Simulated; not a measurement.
Program: an electronic-structure code.

Input:

```yaml
crystal:
  lattice:
    - [5.654733, 0.0, 0.0]
    - [0.0, 6.95518, 0.0]
    - [0.0, 0.0, 20.963567]
  atoms:
    - { symbol: Ba, position: [0.0, 0.0, 0.0477018] }
    - { symbol: Ti, position: [0.49993061, 0.15980972, 0.11695045] }
    - { symbol: O, position: [0.75369709, 0.01291339, 0.16193858] }
    - { symbol: O, position: [0.5, 0.0115667, 0.0490878] }
    - { symbol: O, position: [0.24646214, 0.01209426, 0.16158319] }
    - { symbol: Ba, position: [-0.00040663, 0.35280616, 0.20614879] }
    - { symbol: Ti, position: [0.0, 0.4845, 0.0477018] }
    - { symbol: O, position: [0.24555, 0.3449, 0.0859425] }
    - { symbol: O, position: [0.498473, 0.35703595, 0.20636896] }
    - { symbol: O, position: [0.75445, 0.3449, 0.0859425] }
    - { symbol: Ba, position: [0.50001361, 0.67744817, 0.12789352] }
    - { symbol: Ti, position: [1.00074872, 0.86869812, 0.2106512] }
    - { symbol: O, position: [0.24629192, 0.68753693, 0.239045] }
    - { symbol: O, position: [-0.00019772, 0.68671376, 0.09882836] }
    - { symbol: O, position: [0.7529869, 0.68719749, 0.23888628] }
    - { symbol: Ba, position: [0.50103979, 0.03208963, 0.27987661] }
    - { symbol: Ti, position: [1.00124754, 0.21613577, 0.37163271] }
    - { symbol: O, position: [0.27028201, 0.05594224, 0.40494008] }
    - { symbol: O, position: [1.00334565, 0.01987161, 0.28013889] }
    - { symbol: O, position: [0.75445922, 0.03075069, 0.4010859] }
    - { symbol: Ba, position: [0.50057365, 0.38923075, 0.44504956] }
    - { symbol: Ti, position: [0.49938631, 0.51061569, 0.27814361] }
    - { symbol: O, position: [0.74428971, 0.36229313, 0.32274748] }
    - { symbol: O, position: [-0.01581587, 0.36928674, 0.4369148] }
    - { symbol: O, position: [0.24982235, 0.36786324, 0.32300261] }
    - { symbol: Ba, position: [0.99786155, 0.69526985, 0.3605901] }
    - { symbol: Ti, position: [0.50356434, 0.87405436, 0.42726829] }
    - { symbol: O, position: [0.67034376, 0.744999, 0.49478358] }
    - { symbol: O, position: [0.50049694, 0.70126134, 0.36214951] }
    - { symbol: O, position: [0.23148276, 0.72469594, 0.46935693] }
    - { symbol: "N", position: [0.13342403, 0.83423949, 0.52033828] }
    - { symbol: H, position: [0.25376873, 0.82857944, 0.55715639] }
    - { symbol: H, position: [0.12933823, 0.9749471, 0.5043736] }
    - { symbol: H, position: [-0.16677021, 0.77500584, 0.51034441] }
basis:
  ecutwfc: 420.0
kpoints:
  mp_grid: { grid: [3, 2, 1] }
hamiltonian:
  xc: pbe
  dispersion: d3bj
  pseudopotentials: { kind: paw, paw: { folder: soft_1 } }
scf:
  occupations: { method: gaussian, width: 0.05 }
  lower_state_search: "off"
neb:
  images: 5
  f_tol: 0.05
  initial_path: idpp
  max_iterations: 6
  optimiser: lbfgs
  spring: { min: 2.0, max: 10.0 }
  constraints: [{ sites: [0, 3, 6, 7, 9] }]
  final_atoms:
    - { symbol: Ba, position: [0.0, 0.0, 0.04770181] }
    - { symbol: Ti, position: [0.50030979, 0.14047449, 0.12747531] }
    - { symbol: O, position: [0.75836735, -0.00223481, 0.16009719] }
    - { symbol: O, position: [0.50000002, 0.01156667, 0.04908785] }
    - { symbol: O, position: [0.24172786, -0.001518, 0.16031183] }
    - { symbol: Ba, position: [0.00098761, 0.33353578, 0.21178383] }
    - { symbol: Ti, position: [0.0, 0.48450003, 0.04770181] }
    - { symbol: O, position: [0.24555001, 0.34490002, 0.08594254] }
    - { symbol: O, position: [0.50109146, 0.32724687, 0.20153556] }
    - { symbol: O, position: [0.75445003, 0.34490002, 0.08594254] }
    - { symbol: Ba, position: [0.50005654, 0.65886871, 0.13376899] }
    - { symbol: Ti, position: [1.00034679, 0.84334302, 0.21557642] }
    - { symbol: O, position: [0.24269791, 0.67313705, 0.23637487] }
    - { symbol: O, position: [5.86e-05, 0.68586227, 0.0948918] }
    - { symbol: O, position: [0.7558365, 0.67248242, 0.23694606] }
    - { symbol: Ba, position: [0.50266475, 0.0081216, 0.28905838] }
    - { symbol: Ti, position: [1.01669922, 0.17378041, 0.37734063] }
    - { symbol: O, position: [0.26341724, 0.01720068, 0.39873892] }
    - { symbol: O, position: [0.99961085, 0.00012924, 0.28219504] }
    - { symbol: O, position: [0.7524348, 0.01458998, 0.40227945] }
    - { symbol: Ba, position: [0.50215116, 0.34926875, 0.45951698] }
    - { symbol: Ti, position: [0.50380733, 0.49238822, 0.29193957] }
    - { symbol: O, position: [0.74751883, 0.34460751, 0.3218867] }
    - { symbol: O, position: [0.01391095, 0.34101049, 0.43902284] }
    - { symbol: O, position: [0.25175672, 0.34451023, 0.32093629] }
    - { symbol: Ba, position: [1.00535912, 0.67001532, 0.37197082] }
    - { symbol: Ti, position: [0.53877165, 0.85099431, 0.44576377] }
    - { symbol: O, position: [0.72432484, 0.6829611, 0.48099485] }
    - { symbol: O, position: [0.49983604, 0.67258144, 0.35819418] }
    - { symbol: O, position: [0.25118739, 0.70806539, 0.47761399] }
    - { symbol: "N", position: [0.19247724, 0.63791438, 0.53707386] }
    - { symbol: H, position: [0.50230249, 1.0108325, 0.51359877] }
    - { symbol: H, position: [0.24485609, 0.73850354, 0.57003707] }
    - { symbol: H, position: [0.00943586, 0.62691772, 0.53601175] }
  order_check: false
```

Launched with:

```bash
$ dft run input.yaml --threads 4 --pin off --max-ram 10240MiB --backend cpu --events-out ev --progress --plain --runs-dir out
```

**Question.** What happens?

**Answer.** The program refused the input.

```
Error: invalid value for `neb.final_atoms`: atom 3 component z is constrained but differs between the endpoints (Δ = 1.048e-6 Å) — what is held must be identical in both
```
